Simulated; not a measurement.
**AlAs: field gradients as cell or settings change**

More tests of how the quadrupolar parameters of AlAs respond to changes of cell, atoms or settings. The cell is a COD entry. Its positions were relaxed in an earlier run. Planned: z stretched by -3 %, ions relaxed; z stretched by -2 %, ions relaxed; z stretched by -1 %, ions relaxed; z stretched by +1 %, ions relaxed.

Method: DFT, PBE, plane-wave PAW, default files, scalar-relativistic, frozen cores.

**1. The structure to begin with**

Symmetry: F-43m, No. 216, cubic system. The conventional cell has a = 5.661 Å, b = 5.661 Å, c = 5.661 Å, α = 90.00°, β = 90.00°, γ = 90.00°. Al (site symmetry -43m) has 4 As at 2.45 Å as nearest neighbours. Around As (site symmetry -43m) lie 4 Al at 2.45 Å.

As a file:

```xyz
2
Lattice="0.0000 2.8304 2.8304 2.8304 0.0000 2.8304 2.8304 2.8304 0.0000" Properties=species:S:1:pos:R:3 pbc="T T T"
Al    0.0000    0.0000    0.0000
As    1.4152    1.4152    1.4152
```

The earlier run gave: gap on the mesh 1.48 eV, largest force 0.000 eV/Å, pressure 2.6 GPa.

Like atoms gathered into sites:

| site | atoms | first shell | V_zz (10²¹ V/m²) | η | C_Q (MHz) |
| --- | --- | --- | --- | --- | --- |
| Al | 1 | 4 As at 2.45 Å | 0.00 | – | 0 (²⁷Al) |
| As | 2 | 4 Al at 2.45 Å | 0.00 | – | 0 (⁷⁵As) |

Conventions: |V_zz| ≥ |V_yy| ≥ |V_xx|, η = (V_xx − V_yy)/V_zz, C_Q = eQV_zz/h. Quadrupole moments are those of Pyykkö's year-2017 table.

**2. Z stretched by -3 %, ions relaxed**

Input file input.yaml:

```yaml
crystal:
  lattice:
    - [0.0, 2.8304, 2.745488]
    - [2.8304, 0.0, 2.745488]
    - [2.8304, 2.8304, 0.0]
  atoms:
    - { symbol: Al, position: [0.0, 0.0, 0.0] }
    - { symbol: As, position: [0.25, 0.25, 0.25] }
kpoints:
  mp_grid: { grid: [13, 13, 13] }
scf:
  occupations: { method: fermi_dirac, width: 0.02 }
hamiltonian:
  xc: pbe
  pseudopotentials: { kind: paw, frozen_core: stored }
output:
  forces: true
  stress: true
  populations: true
  efg: { quadrupole_moments_barn: { Al: 0.1466, As: 0.311 } }
  write_density: true
  write_potential: true
  elf: true
  volumetric_format: npy
relax:
  f_tol: 0.02
  max_steps: 60
```

Started as:

```bash
$ dft run input.yaml --threads 1 --pin off --max-ram 3072MiB --backend cpu --events-out ev --progress --plain --runs-dir out
```

What it wrote:

```text
Warning: output.stress: scf.convergence.dr2_threshold = 1e-7 eV (the SCF's general default) is looser than the 2e-10 eV advised for a printed stress (1e-10 eV for each atom of the cell: 2). What an SCF threshold leaves in a stress goes as its square root, and in the free energy as the threshold itself, and one threshold admits the most on a small cell: of the crystals measured, under no hybrid functional and no lock of the moments, on runs that ended without the residual-converged pass, on stresses that held no estimate of that error, the worst erred by over 100 MPa in a component at 1e-7 eV an atom and by under 5 at 1e-10. Every solve of this run answers to scf.convergence.dr2_threshold, and the tensor of one is reported: a single SCF on the reported geometry and on this run's grids (its basis.xc_grid and basis.ecutrho_ratio typed), with scf.convergence.dr2_threshold at 2e-10 eV or tighter, prints it and tightens no other solve. Else set scf.convergence.dr2_threshold to 2e-10 eV or tighter. The threshold is an SCF's pass mark: one that does not reach it within its budget of iterations ends unconverged, or closes short of it on a stop that the run arms, and scf.convergence.dr2_threshold's page says what that costs each kind of run
Warning: RAYON_NUM_THREADS=1 ignored (pool sized by the plan → 1); use --threads N
Engine: dft, x86_64-unknown-linux-gnu
Pseudopotentials: kind: paw
Pseudopotential: Al, paw, valence charge 3, recommended cutoff 420 eV (normal), Al.paw
Pseudopotential: As, paw, valence charge 15, recommended cutoff 420 eV (normal), As.paw
Functional definition: PBE
  parameter kappa = 0.804
  parameter beta = 0.06672455060314922
  exchange = pbe_x(kappa = kappa, mu = beta*pi^2/3)
  correlation = pbe_c(beta = beta)
Crystal: 2 atoms, lattice volume = 43.989 Å³
Basis set: ecut = 420 eV, 877 PW (Γ), exchange–correlation on 54×54×54 points (8 copies of the dense FFT grid, shifted against one another)
Bands: 13, of which v1, the nominal top of the filled ones, is band 9 counted from 1 (8 counted from 0)
Symmetry: 8 space group operations
Space group: I-4m2 (ITA 119), of the structure as read, at distance tolerance 3.5e-5 Å
k-points: 196 of 2197 (time reversal used)
Non-local potential: Al, projectors of the file, l = 0: 2, l = 1: 2, l = 2: 1
Non-local potential: As, projectors of the file, l = 0: 2, l = 1: 2, l = 2: 3, l = 3: 1
PAW form: soft (Blöchl's): semilocal exchange-correlation on the pseudo side does not see the compensation charge
PAW one-centre angular grid: Al, 110 points (default); XC on 64 Gauss nodes
PAW one-centre angular grid: As, 590 points (default); XC on 64 Gauss nodes
Initial density: superposition of atomic densities (neutral atoms: chi_scale 0, normalization atom), corrected by the library's trained network
Initial wavefunctions: pseudopotential atomic-orbital guess
Functional: x = pbe(κ = 0.804, μ = 0.2195149727645171), c = pbe(β = 0.06672455060314922)
SCF iter   1: F=—  HF=-5394.567114 eV  |F-HF|=—  |Δ(HF+E_count)|=         —  Δρ=1.55e-3  dr2=1.88e-3  ethr=1.77e-3  ⟨swp⟩=6.1  Hψ=16181  notcnv=0
preconditioner: auto → none  [insulator: Δε(μ)=1.209 eV  Ē_g=10.065 eV  σ=0.020 eV  W_gap=1.00  n_scr=14 (ndim 8)  ℏωp=15.8 eV  f_vac=0.003  D(μ)=0.00/eV (n_scr^D=0)  ε∞_Penn≈3.5]
SCF iter   2: F=—  HF=-5394.566466 eV  |F-HF|=—  |Δ(HF+E_count)|=   6.48e-4  Δρ=4.64e-4  dr2=8.49e-5  ethr=1.04e-5  ⟨swp⟩=2.1  Hψ=5422  notcnv=0
SCF iter   3: F=—  HF=-5394.566473 eV  |F-HF|=—  |Δ(HF+E_count)|=   7.52e-6  Δρ=1.88e-4  dr2=9.57e-6  ethr=4.72e-7  ⟨swp⟩=2.2  Hψ=3297  notcnv=0
SCF iter   4: F=—  HF=-5394.566484 eV  |F-HF|=—  |Δ(HF+E_count)|=   1.03e-5  Δρ=1.72e-5  dr2=9.45e-8  ethr=5.32e-8  ⟨swp⟩=2.0  Hψ=3332  notcnv=0
iter 5 did not close the SCF: its close was put off for the readings that it lacked (scf_convergence_deferred on its scf_iter line)
SCF iter   5: F=-5394.566484 eV  HF=-5394.566484 eV  |F-HF|=3.24e-8  |Δ(HF+E_count)|=   7.19e-9  Δρ=6.40e-6  dr2=1.71e-8  ethr=5.25e-10  ⟨swp⟩=2.0  Hψ=4312  notcnv=0
SCF iter   6: F=-5394.566484 eV  HF=-5394.566484 eV  |F-HF|=3.57e-9  |Δ(HF+E_count)|=   7.15e-9  Δρ=2.20e-6  dr2=2.14e-9  ethr=9.50e-11  ⟨swp⟩=5.0  Hψ=13187  notcnv=0
SCF 1 converged in 6 iterations: F = -5394.566484 eV  dr2 = 2.14e-9
relax step   1: F+E_penalty+E_count = -5394.56648360 eV  Δ(F+E_penalty+E_count) = +0.000e0 eV  max|allowed force component| = 8.674e-17 eV/Å  Δτ_max = 0.0000 Å  (6 SCF iters, accepted)
NSCF: frozen V_eff on 196 k-points
the band table was solved once a step of the walk had ended and its energy, with any forces and stress, was formed, with the checks that follow a solve (15582 applications of the Hamiltonian). They found nothing against the state; the energy, forces and stress were not computed again (output.eigenvalues in the input reference)
SCF converged after 6 iterations
Free energy (F): -5394.566484 eV
Harris-Foulkes:  -5394.566484 eV  (|F-HF|=3.57e-9)
Internal energy: -5394.566484 eV  (E = F + TS)
E sigma→0 (E₀):  -5394.566484 eV
Fermi energy:    7.411916 eV
--- Per-component energies (eV) ---
  E_band       = -260.833497
  E_kinetic    = 127.710576
  E_local      = -2089.755750  (includes V_loc(G=0)·N_el)
  E_nonlocal   = -659.850149
  E_hartree    = 1121.210972
  E_xc         = -119.526809
  E_vxc        = -109.000858  (∫ρ·V_xc dr)
  E_paw        = -2303.079323  (= ΣΔE_a)
  E_vpaw       = 227.642957  (= ΣTr[D̂ρ^β])
  E_aug_tail   = 0.000005  (compensation charges beyond the density's cutoff)
  E_ewald      = -1471.276004
  E_smearing   = -0.000000  (= −TS)
  E_closure    = 0.000000  (closes the sum)
  Σ components = -5394.566484   (vs F -5394.566484, Δ=0.00e0)
--- Forces (eV/Å), atoms counted from 1 ---
  atom   1  Al    -0.00000000    -0.00000000    -0.00000000
  atom   2  As     0.00000000     0.00000000     0.00000000
  max |Σ_I F_I| component: 1.60e-16 eV/Å
--- Stress (GPa, compression-positive) ---
        4.592672       0.000000      -0.000000
        0.000000       4.592672      -0.000000
       -0.000000      -0.000000       6.080598
  P = ⅓ Tr σ = 5.0886 GPa (50.886 kbar)
--- PAW observables at the nuclei: V_zz in 10²¹ V/m², potentials from the cell's mean, atoms counted from 1 ---
  atom   1  Al V_zz =    +0.220253   η = 0.0000   by run symmetry: allowed   C_q = +0.7807 MHz
            electrostatic potential = -1228.076064 V   contact ρ = none
  atom   2  As V_zz =    -0.743094   η = 0.0000   by run symmetry: allowed   C_q = -5.5880 MHz
            electrostatic potential = -4513.742799 V   contact ρ = none
--- Band table (eV; the first three rows and the last of 196) ---
  k-point 0: bands = ["-27.6666", "-27.6632", "-27.6632", "-27.6546", "-27.6505", "-5.3311", "6.6583", "6.6583", "6.8020", "8.9962", "11.0366", "11.0828", "11.0828"]
  k-point 1: bands = ["-27.6666", "-27.6631", "-27.6631", "-27.6546", "-27.6505", "-5.2704", "6.0212", "6.5850", "6.6974", "9.4526", "11.1184", "11.2025", "11.2249"]
  k-point 2: bands = ["-27.6665", "-27.6630", "-27.6629", "-27.6545", "-27.6505", "-5.0926", "4.8050", "6.4015", "6.5397", "9.7063", "11.4480", "11.4625", "11.8871"]
  k-point 195: bands = ["-27.6675", "-27.6609", "-27.6609", "-27.6535", "-27.6513", "-3.2005", "1.3452", "4.1046", "4.3705", "8.1767", "9.0843", "16.8545", "16.9054"]
--- Relaxed structure (1 steps of the walk, 1 accepted, 0 SCFs on fresh bases) ---
  F+E_penalty+E_count = -5394.56648360 eV   max|allowed force component| = 8.674e-17 eV/Å
  atoms:
    - { symbol: Al, position: [0.0, 0.0, 0.0] }
    - { symbol: As, position: [0.25, 0.25, 0.24999999999999994] }
--- Löwdin populations: 2 sites ---
  site symbol       q [e]
     0     Al      2.5933
     1     As     15.3543
  spilling = 0.002909 (of n_electrons = 18.000000)
```

Run time: 50 s. Hardware: 1 thread of Intel Xeon at 2.50GHz (Skylake/Cascade Lake), shared host; peak memory 0.47 GiB.

No atom moved: the forces were under the tolerance from the start.

State: gap on the mesh 1.23 eV, largest force 0.000 eV/Å, pressure 5.1 GPa.

Site by site (atoms counted from 1):

| site | atoms | first shell | V_zz (10²¹ V/m²) | η | C_Q (MHz) |
| --- | --- | --- | --- | --- | --- |
| Al | 1 | 4 As at 2.43 Å | 0.22 | 0.00 | 0.781 (²⁷Al) |
| As | 2 | 4 Al at 2.43 Å | -0.74 | 0.00 | -5.59 (⁷⁵As) |

Direction of the V_zz axis (Cartesian unit vector):

| site | atom | x | y | z |
| --- | --- | --- | --- | --- |
| Al | 1 | 0.00 | 0.00 | 1.00 |
| As | 2 | 0.00 | 0.00 | 1.00 |

The maps below are laid out on this run's own conventional cell (a, b, c = 4.003, 4.003, 5.491 Å).

Density in a lattice plane of the grid's cell (edges 4.00 and 5.49 Å, at 0.000 of the third edge), which holds Al and As.

Ten even steps from ' ' (0.02 e/Å³) to '@' (33.34 e/Å³):
```
                                    
                                    
                ......              
              ..==++==..            
              ::##@@##::            
              ..==++==..            
                ......              
                                    
                                    
                                    
                                    
                                    
                                    
                                    
                                    
                                    
                                    
                                    
                                    
                                    
```
Columns run along the first of these edges and rows up along the second, over one cell in 18 and 20 even steps from the bottom left corner. Atoms in the plane (fractional): Al at (0.00, 0.00), As at (0.50, 0.75).

ELF in the same plane.

Ten even steps from ' ' (0.01) to '@' (0.91):
```
..  ..**@@@@@@%%######%%@@@@@@**..  
  ..**@@@@@@%%####**####%%@@@@@@**..
::==%%@@@@@@%%**++==++**%%@@@@@@%%==
==++##%%%%%%**==::..::==**%%%%%%##++
--==**######++--..::..--++######**==
..::==********==::..::==********==::
  ..::==++******++==++******++==::..
    ..::==++**************++==::..  
      ..--==****######****==--..    
        ..::==++******++==::..      
          ....::--==--::....        
                ......              
                                    
......                          ....
--::::....                  ....::::
------::....              ....::----
::::--::::....          ....::::--::
    ....::::::..........::::::....  
....  ..--==================--..  ..
::..  ::**######******######**::  ..
```
Columns run along the first of these edges and rows up along the second, over one cell in 18 and 20 even steps from the bottom left corner. Atoms in the plane (fractional): Al at (0.00, 0.00), As at (0.50, 0.75).

Both are smooth fields of the valence electrons: close to the nuclei they are not physical.

Maxima of ELF outside the ion cores: 0.92 on the Al–As line, 1.0 Å from Al.

(Continued in part 2 of 2.)
